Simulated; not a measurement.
**C4H5F3O: single points with varied inputs**

How do the results and run time of C4H5F3O respond when the settings are drawn wide?

The runs use an electronic-structure code, Gaussian basis; the settings change from run to run.

### 1 The molecule

An earlier PBE0-D4 in a triple-zeta def2 set relaxation fixed the geometry.

SMILES `FC1CCC(F)(F)O1`, 13 atoms, charge 0, spin multiplicity 1.

Atoms are counted from 1 here; the program's logs count them from 0.

Bond lengths: F1–C2 1.376 Å, C2–C3 1.515 Å, C2–O8 1.392 Å, C2–H9 1.090 Å, C3–C4 1.522 Å, C3–H10 1.092 Å, C3–H11 1.088 Å, C4–C5 1.517 Å, C4–H12 1.088 Å, C4–H13 1.090 Å, C5–F6 1.343 Å, C5–F7 1.353 Å, C5–O8 1.380 Å. Angles: F1–C2–C3 109.8°, F1–C2–O8 109.0°, F1–C2–H9 107.0°, C3–C2–O8 106.1°, C3–C2–H9 116.4°, O8–C2–H9 108.4°, C2–C3–C4 101.2°, C2–C3–H10 109.3°, C2–C3–H11 111.6°, C4–C3–H10 111.2°, C4–C3–H11 114.5°, H10–C3–H11 108.9°, C3–C4–C5 101.7°, C3–C4–H12 114.8°, C3–C4–H13 111.3°, C5–C4–H12 111.0°, C5–C4–H13 108.3°, H12–C4–H13 109.3° and more.

### 2 PBEsol/cc-pVTZ

This run has density fitting with def2-universal-jkfit, high accuracy.

The input, in.yaml:

```yaml
crystal:
  periodic: [false, false, false]
  atoms:
    - {symbol: F, position_ang: [-1.581206, 1.158266, -0.987104]}
    - {symbol: C, position_ang: [-0.241468, 1.113272, -0.675300]}
    - {symbol: C, position_ang: [0.323824, -0.245792, -1.034628]}
    - {symbol: C, position_ang: [-0.023824, -1.048556, 0.210329]}
    - {symbol: C, position_ang: [0.075427, 0.006929, 1.295937]}
    - {symbol: F, position_ang: [-0.831733, -0.144287, 2.274430]}
    - {symbol: F, position_ang: [1.283209, -0.004875, 1.906544]}
    - {symbol: O, position_ang: [-0.092531, 1.241844, 0.703012]}
    - {symbol: H, position_ang: [0.226022, 1.974591, -1.153185]}
    - {symbol: H, position_ang: [1.405171, -0.163921, -1.162310]}
    - {symbol: H, position_ang: [-0.112216, -0.629900, -1.955014]}
    - {symbol: H, position_ang: [0.642023, -1.883640, 0.416263]}
    - {symbol: H, position_ang: [-1.052198, -1.408730, 0.175927]}
basis:
  gaussian: {orbitals: cc-pVTZ, fitting: {mean_field: def2-universal-jkfit}}
hamiltonian: {xc: {name: PBEsol}}
accuracy: high
output: {forces: true}
```

Launch:

```console
dft run in.yaml --threads 4 --pin off --events-out ev --progress --plain --max-ram 11315MiB
```

The log of the run, cut to the lines that bear on the results:

```text
Functional definition: PBEsol
  name "PBEsol"
  cite "Perdew et al., Phys. Rev. Lett. 100, 136406 (2008) doi:10.1103/PhysRevLett.100.136406"
  cite "Perdew, Burke & Ernzerhof, Phys. Rev. Lett. 77, 3865 (1996) doi:10.1103/PhysRevLett.77.3865"
  parent pbesol
[...]
698 factors; integrals over basis functions are off by at most 9.0e-1 eV
[...]
mean field -14369.70558035 eV, -528.0769399416 hartree, gradient 2.8e-8 eV, S^2 0.000000; 0 other end points of the search recorded, 0 dependent functions left out
[...]
reference -14369.70558369 eV, -528.0769400643 hartree; 32, 32 occupied and 278, 278 virtual orbitals, 698 factors
Total energy: -14369.70558369 eV, -528.0769400643 hartree
Atom 0 at    -1.581206     1.158266    -0.987104 Å, force    -0.407334     0.001360    -0.119393 eV/Å
Atom 1 at    -0.241468     1.113272    -0.675300 Å, force     0.069163    -0.240731    -0.031871 eV/Å
Atom 2 at     0.323824    -0.245792    -1.034628 Å, force    -0.090468     0.011257     0.201099 eV/Å
Atom 3 at    -0.023824    -1.048556     0.210329 Å, force     0.068826     0.220798    -0.094842 eV/Å
Atom 4 at     0.075427     0.006929     1.295937 Å, force    -0.024874    -0.273174    -0.230719 eV/Å
Atom 5 at    -0.831733    -0.144287     2.274430 Å, force    -0.358867    -0.060909     0.356329 eV/Å
Atom 6 at     1.283209    -0.004875     1.906544 Å, force     0.467016    -0.006316     0.214488 eV/Å
Atom 7 at    -0.092531     1.241844     0.703012 Å, force     0.013954     0.480651     0.132715 eV/Å
Atom 8 at     0.226022     1.974591    -1.153185 Å, force     0.185491     0.304837    -0.161982 eV/Å
Atom 9 at     1.405171    -0.163921    -1.162310 Å, force     0.320202     0.017996    -0.040099 eV/Å
Atom 10 at    -0.112216    -0.629900    -1.955014 Å, force    -0.127245    -0.103945    -0.284222 eV/Å
Atom 11 at     0.642023    -1.883640     0.416263 Å, force     0.195715    -0.248934     0.067352 eV/Å
Atom 12 at    -1.052198    -1.408730     0.175927 Å, force    -0.311580    -0.102893    -0.008856 eV/Å
Dipole moment:     0.248576    -0.297514    -0.517648 e Å
```

Run time: 8.5 s. Hardware: 4 threads of Arm Neoverse V2, shared host; peak memory 0.56 GiB.

Largest force 0.514 eV/Å, dipole 3.11 D.

### 3 SPW92/aug-cc-pVTZ

This run has atoms shaken by 0.08 Å, relativity set to none.

The input, in.yaml:

```yaml
crystal:
  periodic: [false, false, false]
  atoms:
    - {symbol: F, position_ang: [-1.510162, 1.256979, -0.937829]}
    - {symbol: C, position_ang: [-0.337868, 0.978129, -0.582419]}
    - {symbol: C, position_ang: [0.249235, -0.386532, -0.864573]}
    - {symbol: C, position_ang: [0.025538, -1.157927, 0.205967]}
    - {symbol: C, position_ang: [-0.018750, 0.085234, 1.264574]}
    - {symbol: F, position_ang: [-0.719889, -0.172967, 2.337821]}
    - {symbol: F, position_ang: [1.243059, -0.043951, 1.864826]}
    - {symbol: O, position_ang: [-0.162246, 1.232050, 0.788751]}
    - {symbol: H, position_ang: [0.204363, 2.017230, -1.218364]}
    - {symbol: H, position_ang: [1.513931, -0.134731, -1.222431]}
    - {symbol: H, position_ang: [-0.168601, -0.682592, -1.825400]}
    - {symbol: H, position_ang: [0.706730, -1.859157, 0.391509]}
    - {symbol: H, position_ang: [-1.081380, -1.314113, 0.082119]}
basis:
  gaussian: {orbitals: aug-cc-pVTZ}
hamiltonian: {xc: {name: SPW92}, pseudopotentials: {relativity: none}}
output: {forces: true}
```

Launched as before.

The log of the run, cut to the lines that bear on the results:

```text
Functional definition: SPW92
  name "SPW92"
  cite "Dirac, Proc. Camb. Phil. Soc. 26, 376 (1930) doi:10.1017/S0305004100016108"
  cite "Slater, Phys. Rev. 81, 385 (1951) doi:10.1103/PhysRev.81.385"
  cite "Perdew & Wang, Phys. Rev. B 45, 13244 (1992) doi:10.1103/PhysRevB.45.13244"
[...]
1945 factors; their error is unknown
[...]
mean field -14325.12605770 eV, -526.4386727013 hartree, gradient 1.3e-5 eV, S^2 0.000000; 0 other end points of the search recorded, 0 dependent functions left out
[...]
reference -14325.12611776 eV, -526.4386749086 hartree; 32, 32 occupied and 451, 451 virtual orbitals, 1945 factors
Total energy: -14325.12611776 eV, -526.4386749086 hartree
Atom 0 at    -1.510162     1.256979    -0.937829 Å, force    -5.478953    -0.560551    -0.750007 eV/Å
Atom 1 at    -0.337868     0.978129    -0.582419 Å, force     6.121646     5.035589    -2.775342 eV/Å
[...]
Atom 3 at     0.025538    -1.157927     0.205967 Å, force    -5.833609     3.184346     4.131109 eV/Å
Atom 4 at    -0.018750     0.085234     1.264574 Å, force     3.922219    -6.940337     3.916003 eV/Å
Atom 5 at    -0.719889    -0.172967     2.337821 Å, force    -2.653648    -0.030284     1.007450 eV/Å
Atom 6 at     1.243059    -0.043951     1.864826 Å, force     1.358830     0.642532    -0.382939 eV/Å
Atom 7 at    -0.162246     1.232050     0.788751 Å, force    -1.240551     2.355787    -2.381343 eV/Å
Atom 8 at     0.204363     2.017230    -1.218364 Å, force    -0.128190    -2.976224     1.754214 eV/Å
Atom 9 at     1.513931    -0.134731    -1.222431 Å, force    -3.355143    -0.729537     1.328086 eV/Å
Atom 10 at    -0.168601    -0.682592    -1.825400 Å, force    -0.084088    -0.355919    -0.500452 eV/Å
Atom 11 at     0.706730    -1.859157     0.391509 Å, force     2.272414    -3.365477     1.471629 eV/Å
Atom 12 at    -1.081380    -1.314113     0.082119 Å, force     0.543226    -1.440108     0.745544 eV/Å
Dipole moment:    -0.038760    -0.259268    -0.642751 e Å
```

Run time: 8.5 s. Hardware: 4 threads of Arm Neoverse V2, shared host; peak memory 1.2 GiB.

Largest force 10.237 eV/Å, dipole 3.33 D.

### 4 r2SCAN/def2-TZVP

This run has density fitting with cc-pVTZ-jkfit.

The input, in.yaml:

```yaml
crystal:
  periodic: [false, false, false]
  atoms:
    - {symbol: F, position_ang: [-1.581206, 1.158266, -0.987104]}
    - {symbol: C, position_ang: [-0.241468, 1.113272, -0.675300]}
    - {symbol: C, position_ang: [0.323824, -0.245792, -1.034628]}
    - {symbol: C, position_ang: [-0.023824, -1.048556, 0.210329]}
    - {symbol: C, position_ang: [0.075427, 0.006929, 1.295937]}
    - {symbol: F, position_ang: [-0.831733, -0.144287, 2.274430]}
    - {symbol: F, position_ang: [1.283209, -0.004875, 1.906544]}
    - {symbol: O, position_ang: [-0.092531, 1.241844, 0.703012]}
    - {symbol: H, position_ang: [0.226022, 1.974591, -1.153185]}
    - {symbol: H, position_ang: [1.405171, -0.163921, -1.162310]}
    - {symbol: H, position_ang: [-0.112216, -0.629900, -1.955014]}
    - {symbol: H, position_ang: [0.642023, -1.883640, 0.416263]}
    - {symbol: H, position_ang: [-1.052198, -1.408730, 0.175927]}
basis:
  gaussian: {orbitals: def2-TZVP, fitting: {mean_field: cc-pVTZ-jkfit}}
hamiltonian: {xc: {name: r2SCAN}}
output: {forces: true}
```

Launched as before.

The log of the run, cut to the lines that bear on the results:

```text
Functional definition: r2SCAN
  name "r2SCAN"
  cite "Furness, Kaplan, Ning, Perdew & Sun, J. Phys. Chem. Lett. 11, 8208 (2020) doi:10.1021/acs.jpclett.0c02405"
  cite "Furness, Kaplan, Ning, Perdew & Sun, J. Phys. Chem. Lett. 11, 9248 (2020) doi:10.1021/acs.jpclett.0c03077"
  parent r2scan
[...]
782 factors; integrals over basis functions are off by at most 8.3e-1 eV
[...]
mean field -14427.05422887 eV, -530.1844639025 hartree, gradient 2.2e-5 eV, S^2 0.000000; 0 other end points of the search recorded, 0 dependent functions left out
[...]
reference -14427.05423862 eV, -530.1844642606 hartree; 32, 32 occupied and 246, 246 virtual orbitals, 782 factors
Total energy: -14427.05423862 eV, -530.1844642606 hartree
Atom 0 at    -1.581206     1.158266    -0.987104 Å, force    -0.401124    -0.007994    -0.078089 eV/Å
[...]
Atom 3 at    -0.023824    -1.048556     0.210329 Å, force    -0.042594    -0.159947     0.012686 eV/Å
Atom 4 at     0.075427     0.006929     1.295937 Å, force    -0.051720    -0.225217    -0.234292 eV/Å
Atom 5 at    -0.831733    -0.144287     2.274430 Å, force    -0.250057    -0.029812     0.288977 eV/Å
Atom 6 at     1.283209    -0.004875     1.906544 Å, force     0.356520     0.007367     0.185395 eV/Å
Atom 7 at    -0.092531     1.241844     0.703012 Å, force    -0.010611     0.390146     0.195730 eV/Å
Atom 8 at     0.226022     1.974591    -1.153185 Å, force     0.007576     0.040562    -0.010877 eV/Å
Atom 9 at     1.405171    -0.163921    -1.162310 Å, force     0.026047     0.004038     0.003966 eV/Å
Atom 10 at    -0.112216    -0.629900    -1.955014 Å, force    -0.005256    -0.003592    -0.020211 eV/Å
Atom 11 at     0.642023    -1.883640     0.416263 Å, force     0.007337    -0.014863     0.006198 eV/Å
Atom 12 at    -1.052198    -1.408730     0.175927 Å, force    -0.025012    -0.002965    -0.002200 eV/Å
Dipole moment:     0.265852    -0.316593    -0.552894 e Å
```

It took 6.5 s on 4 threads of Arm Neoverse V2, shared host; peak memory 0.49 GiB.

Largest force 0.437 eV/Å, dipole 3.32 D.

### 5 r2SCAN0/cc-pVDZ

Options: a point charge of -1.00 e beside it.

Changes to in.yaml since step 4:

```diff
@@ -17,4 +17,4 @@
 basis:
-  gaussian: {orbitals: def2-TZVP, fitting: {mean_field: cc-pVTZ-jkfit}}
-hamiltonian: {xc: {name: r2SCAN}}
+  gaussian: {orbitals: cc-pVDZ, point_charges: [{charge: -1.00, position_ang: [6.192, 0.473, 0.278]}]}
+hamiltonian: {xc: {name: r2SCAN0}}
 output: {forces: true}
```

Launched as before.

The log of the run, cut to the lines that bear on the results:

```text
Functional definition: r2SCAN0
  name "r2SCAN0"
  cite "Bursch, Neugebauer, Ehlert & Grimme, J. Chem. Phys. 156, 134105 (2022) doi:10.1063/5.0086040"
  cite "Furness, Kaplan, Ning, Perdew & Sun, J. Phys. Chem. Lett. 11, 8208 (2020) doi:10.1021/acs.jpclett.0c02405"
  cite "Furness, Kaplan, Ning, Perdew & Sun, J. Phys. Chem. Lett. 11, 9248 (2020) doi:10.1021/acs.jpclett.0c03077"
  parent r2scan
[...]
1251 factors; integrals over basis functions are off by at most 1.1e-3 eV
[...]
mean field -14420.08727491 eV, -529.9284330668 hartree, gradient 1.3e-5 eV, S^2 0.000000; 0 other end points of the search recorded, 0 dependent functions left out
[...]
reference -14420.08728087 eV, -529.9284332859 hartree; 32, 32 occupied and 105, 105 virtual orbitals, 1251 factors
Total energy: -14420.08728087 eV, -529.9284332859 hartree
[...]
Atom 3 at    -0.023824    -1.048556     0.210329 Å, force     0.009458     0.190255     0.007497 eV/Å
Atom 4 at     0.075427     0.006929     1.295937 Å, force     0.599773    -0.046884    -0.067856 eV/Å
Atom 5 at    -0.831733    -0.144287     2.274430 Å, force    -0.138977     0.004067     0.047472 eV/Å
Atom 6 at     1.283209    -0.004875     1.906544 Å, force    -0.411238    -0.002160    -0.159830 eV/Å
Atom 7 at    -0.092531     1.241844     0.703012 Å, force    -0.139298    -0.015735    -0.020760 eV/Å
Atom 8 at     0.226022     1.974591    -1.153185 Å, force     0.065578     0.069038    -0.019129 eV/Å
Atom 9 at     1.405171    -0.163921    -1.162310 Å, force     0.150045     0.011500     0.042737 eV/Å
Atom 10 at    -0.112216    -0.629900    -1.955014 Å, force    -0.085060    -0.035783    -0.127259 eV/Å
Atom 11 at     0.642023    -1.883640     0.416263 Å, force     0.128080    -0.066415     0.046672 eV/Å
Atom 12 at    -1.052198    -1.408730     0.175927 Å, force    -0.170153    -0.000963     0.010522 eV/Å
Dipole moment:     0.412261    -0.306838    -0.550021 e Å
```

It took 4.8 s on 4 threads of Arm Neoverse V2, shared host; peak memory 0.38 GiB.

Largest force 0.605 eV/Å, dipole 3.62 D.

(Part 1 of 2 ends here.)
